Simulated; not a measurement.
# Ti10SeO19: the cost of one run

Program: an electronic-structure code. Level of theory: DFT PBEsol, scalar-relativistic, plane waves, PAW. These are calculated values, not measurements.

4 further runs of the same task are left out: 1 that didn't finish, 3 set aside as unsound or not needed. Runs told in other sessions of the task aren't counted.

### 1 The system as given

The cell holds 30 atoms (O19SeTi10): a = 7.639 Å, b = 7.639 Å, c = 7.639 Å, α = 102.54°, β = 113.04°, γ = 113.04°.

Coordinates:

```xyz
30
Lattice="5.6532 1.8844 -4.7792 -1.8844 5.6532 4.7792 1.8844 -5.6532 4.7792" Properties=species:S:1:pos:R:3 pbc="T T T"
Ti    1.8844    1.8844    4.7792
Ti    3.7688    0.0000    0.0000
Ti   -1.8844    5.6532    4.7792
Ti    3.7688    3.7688    0.0000
Ti    1.8844   -1.8844    4.7792
Ti    0.0000    1.8844    2.3896
Ti    1.8844    0.0000    7.1687
Ti    3.7688    1.8844    2.3896
Ti    3.7688   -1.8844    2.3896
Ti    5.6532    0.0000   -2.3896
Se    0.0000    1.8844    4.3723
O     1.8844    0.0000   -0.4069
O     3.7688    1.8844    4.3723
O     3.7688   -1.8844    4.3723
O     5.6532    0.0000   -0.4069
O     5.6532    1.8844   -2.7965
O     0.0000    3.7688    1.9827
O     3.7688    0.0000    1.9827
O     3.7688   -3.7688    1.9827
O     3.7688    3.7688    1.9827
O     1.8844   -3.7688    5.1860
O     1.8844    0.0000    5.1860
O     3.7688    1.8844    0.4069
O     3.7688   -1.8844    0.4069
O     3.7688    5.6532    0.4069
O     1.8844    1.8844    2.7965
O     1.8844    5.6532    2.7965
O     0.0000    0.0000    7.5756
O     5.6532   -1.8844    2.7965
O     1.8844   -1.8844    2.7965
```

The host was relaxed before at PBEsol: a = 3.769 Å, b = 3.769 Å, c = 9.558 Å, α = 90.00°, β = 90.00°, γ = 90.00° (conventional cell), 11.314 Å³/atom.

Places, in fractions of the supercell: Se in place of O at (0.100, 0.657, 0.357). The start keeps the symmetry of the ideal site.

Earlier runs gave the host's free energy in this supercell, -35998.650 eV, the gap of its unit cell over the zone, 2.11 eV.

### 2 Charge 0, atoms relaxed

File input.yaml:

```yaml
crystal:
  lattice:
    - [5.6531883446, 1.8843961149, -4.7791527478]
    - [-1.8843961149, 5.6531883446, 4.7791527478]
    - [1.8843961149, -5.6531883446, 4.7791527478]
  atoms:
    - { symbol: Ti, position: [0.4, 0.8, 0.6] }
    - { symbol: Ti, position: [0.6, 0.2, 0.4] }
    - { symbol: Ti, position: [0.0, 1.0, 0.0] }
    - { symbol: Ti, position: [0.8, 0.6, 0.2] }
    - { symbol: Ti, position: [0.2, 0.4, 0.8] }
    - { symbol: Ti, position: [0.1, 0.45, 0.15] }
    - { symbol: Ti, position: [0.3, 0.85, 0.95] }
    - { symbol: Ti, position: [0.7, 0.65, 0.55] }
    - { symbol: Ti, position: [0.5, 0.25, 0.75] }
    - { symbol: Ti, position: [0.9, 0.05, 0.35] }
    - { symbol: Se, position: [0.1, 0.657430442, 0.357430442] }
    - { symbol: O, position: [0.3, 0.057430442, 0.157430442] }
    - { symbol: O, position: [0.7, 0.857430442, 0.757430442] }
    - { symbol: O, position: [0.5, 0.457430442, 0.957430442] }
    - { symbol: O, position: [0.9, 0.257430442, 0.557430442] }
    - { symbol: O, position: [1.0, 0.207430442, 0.207430442] }
    - { symbol: O, position: [0.2, 0.607430442, 0.007430442] }
    - { symbol: O, position: [0.6, 0.407430442, 0.607430442] }
    - { symbol: O, position: [0.4, 0.007430442, 0.807430442] }
    - { symbol: O, position: [0.8, 0.807430442, 0.407430442] }
    - { symbol: O, position: [0.1, 0.242569558, 0.942569558] }
    - { symbol: O, position: [0.3, 0.642569558, 0.742569558] }
    - { symbol: O, position: [0.7, 0.442569558, 0.342569558] }
    - { symbol: O, position: [0.5, 0.042569558, 0.542569558] }
    - { symbol: O, position: [0.9, 0.842569558, 0.142569558] }
    - { symbol: O, position: [0.4, 0.592569558, 0.392569558] }
    - { symbol: O, position: [0.6, 0.992569558, 0.192569558] }
    - { symbol: O, position: [0.0, 0.792569558, 0.792569558] }
    - { symbol: O, position: [0.8, 0.392569558, 0.992569558] }
    - { symbol: O, position: [0.2, 0.192569558, 0.592569558] }
  host:
    lattice:
      - [-1.8843961149, 1.8843961149, 4.7791527478]
      - [1.8843961149, -1.8843961149, 4.7791527478]
      - [1.8843961149, 1.8843961149, -4.7791527478]
    atoms:
      - { symbol: Ti, position: [0.0, 0.0, 0.0] }
      - { symbol: Ti, position: [0.75, 0.25, 0.5] }
      - { symbol: O, position: [0.957430442, 0.457430442, 0.5] }
      - { symbol: O, position: [0.207430442, 0.207430442, 0.0] }
      - { symbol: O, position: [0.542569558, 0.042569558, 0.5] }
      - { symbol: O, position: [0.792569558, 0.792569558, 0.0] }
basis:
  ecutwfc: 420
  xc_grid: 2
kpoints:
  mp_grid: { grid: [2, 2, 2], shift: [0.5, 0.5, 0.5] }
hamiltonian:
  xc: pbesol
scf:
  occupations: { method: gaussian, width: 0.02 }
output:
  forces: true
  stress: false
  eigenvalues: true
  charged_corrections: { defect_position: [0.1, 0.65743044, 0.35743044] }
relax:
  adjacent_minimum: "off"
  f_tol: 0.03
  max_steps: 40
```

Run with:

```
$ dft run input.yaml --threads 8 --pin off --max-ram 16384MiB --backend cpu --events-out ev --progress --plain --runs-dir out
```

What time and memory should one allow on 8 threads of Arm Neoverse V1, shared host?

About 69 s, with a peak of 1.3 GiB.
